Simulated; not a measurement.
MnRu:

```
Ru Mn
1.0
     2.62522    0.00000    0.00000
    -1.31261    2.27351    0.00000
     0.00000    0.00000    4.06551
Ru Mn
1 1
Direct
  0.33333 0.66667 0.00000
  0.66667 0.33333 0.50000
```

The cell comes from a database or a generator and needn't be the stable form of this composition.

| Item | Value |
| --- | --- |
| Program | unnamed code |
| Task | relaxation of cell and atoms |
| Functional | PBE |
| Potentials or basis | all-electron LAPW, scalar-relativistic |
| Basis error allowed | 0.001 eV/atom |
| k mesh | 12 × 12 × 7 |
| Occupations | methfessel-paxton, width 0.1 eV |
| Spin | collinear spin, random start |
| Starting moments | [-0.71, -4.58] μB |
| Hubbard terms | Mn d U = 4.8 eV, Ru d U = 0.5 eV |

At the start: volume 12.13 Å³/atom.

Task: Where does the relaxation end?

Result: Over 8 steps the energy falls by 515.7 meV/atom and the volume is 15.56 Å³/atom (+28.3 %); space group P-6m2 (No. 187, to 0.05 Å); moment 3.99 μB per cell.

Step by step:
```tsv
step	energy change (eV)	largest force (eV/Å)	volume (Å³)
1	0.0000	0.0000	24.26
2	-0.8415	0.0000	27.80
3	-1.0112	0.0000	29.98
4	-1.0306	0.0000	30.91
5	-1.0313	0.0000	31.11
6	-1.0313	0.0000	31.13
7	-1.0314	0.0000	31.13
8	-1.0314	0.0000	31.13
```

Final structure:
```
Ru Mn
1.0
     2.84411    0.00000    0.00000
    -1.42206    2.46308    0.00000
     0.00000    0.00000    4.44316
Ru Mn
1 1
Direct
  0.33333 0.66667 0.00000
  0.66667 0.33333 0.50000
```

Caveat: the magnetic state may not be the lowest; the electronic state changed during the relaxation; the volume moved by over 15 %; U is the effective U less J, on atomic orbitals that reach past the spheres; the U is typed as a test and isn't derived for this compound; the starting moments weren't kept.

Time and hardware: the PBE+U cell relaxation behind this (2 atoms in its input) took 7.4 min on 2 threads of Arm Neoverse V1, with a peak memory of 0.67 GiB. Command: `dft run input.yaml --threads 2 --pin off --max-ram 6144MiB --backend cpu --events-out ev --progress --plain --runs-dir out`. The host was shared with other jobs. The program was a development build.
